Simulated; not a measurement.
# BGeC (quartet): trial inputs and their diagnosis

3 inputs are run for BGeC (quartet) as typed; the log has to tell whether the result can be used and what must change.

Method: the settings change from run to run; program: unnamed code, Gaussian basis.

26 further runs of the same task are left out: 15 that didn't finish, 11 set aside as unsound or not needed. Runs told in other sessions of the task aren't counted.

### Step 1. The system

The geometry is a PBE0/def2-TZVP stationary point (not a proven minimum). No spin-orbit coupling is included. The filled d shell of Ge may be among the frozen orbitals whatever the setting's name suggests.

3 atoms, charge 0, spin multiplicity 4.

Atoms are counted from 1 here; the program's logs count them from 0.

Bond lengths: C1–B2 1.404 Å, B2–Ge3 2.019 Å. Angles: C1–B2–Ge3 180.0°.

### Step 2. Input 1

File in.yaml:

```yaml
crystal:
  periodic: [false, false, false]
  atoms:
    - {symbol: C, position_ang: [0.000000, 0.000000, -1.609400]}
    - {symbol: B, position_ang: [0.000000, 0.000000, -0.204900]}
    - {symbol: Ge, position_ang: [0.000000, 0.000000, 1.814300]}
basis:
  gaussian: {orbitals: cc-pVDZ}
magnetization: {spin_polarized: false, initial_magnetization: 4}
correlation: {method: bccd_t, electrons: outside_noble_gas}
scf: {lower_state_search: off}
output: {forces: true}
```

Started as:

```console
> dft run in.yaml --threads 1 --pin off --events-out ev --progress --plain --max-ram 2393MiB
```

Output:

```text
Error: a molecule whose nuclei and cores have a total charge of 43 cannot have a net charge of 0 together with 4 unpaired electrons
```

It took 0.03 s on 1 thread of Arm Neoverse V1, shared host.

What is wrong: The run was refused. The number of unpaired electrons doesn't fit the electron count. Cure: make charge and initial_magnetization agree.

### Step 3. Input 2

File in.yaml:

```yaml
crystal:
  periodic: [false, false, false]
  atoms:
    - {symbol: C, position_ang: [0.000000, 0.000000, -1.609400]}
    - {symbol: B, position_ang: [0.000000, 0.000000, -0.204900]}
    - {symbol: Ge, position_ang: [0.000000, 0.000000, 1.814300]}
basis:
  gaussian: {orbitals: 6-31G}
magnetization: {spin_polarized: false, initial_magnetization: 3}
correlation: {method: full_ci, electrons: outside_noble_gas}
accuracy: high
output: {forces: true}
```

Launched as before.

Output:

```text
Error: YAML parse error: error: line 10 column 23: unknown variant `full_ci`, expected one of mp2, rpa, ccsd, ccsd_t, bccd, bccd_t, ccsdt, ccsdt_q, ccsdt_q_b, ccsdtq, fci, sc_nevpt2, fic_nevpt4_sd, fic_mrcisd_q, fic_mrcisd_q_relaxed
  --> <input>:10:23
   |
 8 |   gaussian: {orbitals: 6-31G}
 9 | magnetization: {spin_polarized: false, initial_magnetization: 3}
10 | correlation: {method: full_ci, electrons: outside_noble_gas}
   |                       ^ unknown variant `full_ci`, expected one of mp2, rpa, ccsd, ccsd_t, bccd, bccd_t, ccsdt, ccsdt_q, ccsdt_q_b, ccsdtq, fci, sc_nevpt2, fic_nevpt4_sd, fic_mrcisd_q, fic_mrcisd_q_relaxed
11 | accuracy: high
12 | output: {forces: true}
   |
```

Wall time 0.03 s (1 thread of Arm Neoverse V1, shared host).

Diagnosis: The run was refused. The method's name isn't one that the program knows. Cure: name one from the list in the message.

### Step 4. Input 3

File in.yaml:

```yaml
crystal:
  periodic: [false, false, false]
  atoms:
    - {symbol: C, position_ang: [0.000000, 0.000000, -1.609400]}
    - {symbol: B, position_ang: [0.000000, 0.000000, -0.204900]}
    - {symbol: Ge, position_ang: [0.000000, 0.000000, 1.814300]}
basis:
  gaussian: {orbitals: cc-pVDZ}
magnetization: {spin_polarized: false, initial_magnetization: 3}
correlation: {method: sc_nevpt2, electrons: valence, active_space: {window: {electrons: 2, orbitals: 200}}}
```

Launched as before.

Output:

```text
Functional definition: HF
  name "HF"
  cite "Fock, Z. Phys. 61, 126 (1930) doi:10.1007/BF01340294"
  parent pbe
  exchange = exact_x
  correlation = 0
595 factors; integrals over basis functions are off by at most 1.4e-3 eV
mean field evaluation 1: about -58164.5686 eV, gradient 1.8e1 eV
mean field evaluation 2: about -58164.6538 eV, gradient 1.8e1 eV
mean field evaluation 4: about -58167.2092 eV, gradient 4.1e0 eV
mean field evaluation 8: about -58168.5451 eV, gradient 1.2e0 eV
mean field evaluation 16: about -58168.5715 eV, gradient 5.4e-3 eV
mean field evaluation 32: about -58168.5715 eV, gradient 1.4e-5 eV
mean field evaluation 64: about -58168.5715 eV, gradient 3.3e-6 eV
mean field evaluation 96: about -58168.9497 eV, gradient 1.3e-4 eV
mean field evaluation 128: about -58168.9497 eV, gradient 4.5e-4 eV
mean field evaluation 160: about -58166.7246 eV, gradient 2.4e0 eV
mean field evaluation 192: about -58168.9453 eV, gradient 2.5e-1 eV
mean field evaluation 224: about -58167.4314 eV, gradient 6.3e0 eV
mean field evaluation 256: about -58168.3671 eV, gradient 1.6e0 eV
mean field evaluation 288: about -58168.8926 eV, gradient 2.2e-6 eV
mean field -58168.94965782 eV, -2137.6694715948 hartree, gradient 2.9e-6 eV, S^2 3.750000; 17 other end points of the search recorded, 0 dependent functions left out
reference -58168.94965782 eV, -2137.6694715948 hartree; 23, 20 occupied and 32, 35 virtual orbitals, 595 factors
Error: 2 electrons in 200 orbitals form no window around the highest filled level of the reference
```

It took 7.5 s on 1 thread of Arm Neoverse V1, shared host.

**Diagnosis.** The run stopped with an error. The active window can't be built from these electrons and orbitals. To mend it, choose counts that fit the spin, the electrons and the basis.

### Step 5. Summary

| input | level | ended | cause | time |
| --- | --- | --- | --- | --- |
| 1 | BCCD(T) on ROHF/cc-pVDZ | refused | the number of unpaired electrons doesn't fit the electron count | 0.03 s |
| 2 | 'full_ci'/6-31G | refused | the method's name isn't one that the program knows | 0.03 s |
| 3 | NEVPT2(2,200)/cc-pVDZ | stopped by an error | the active window can't be built from these electrons and orbitals | 7.5 s |

2 refused, 1 stopped by an error.
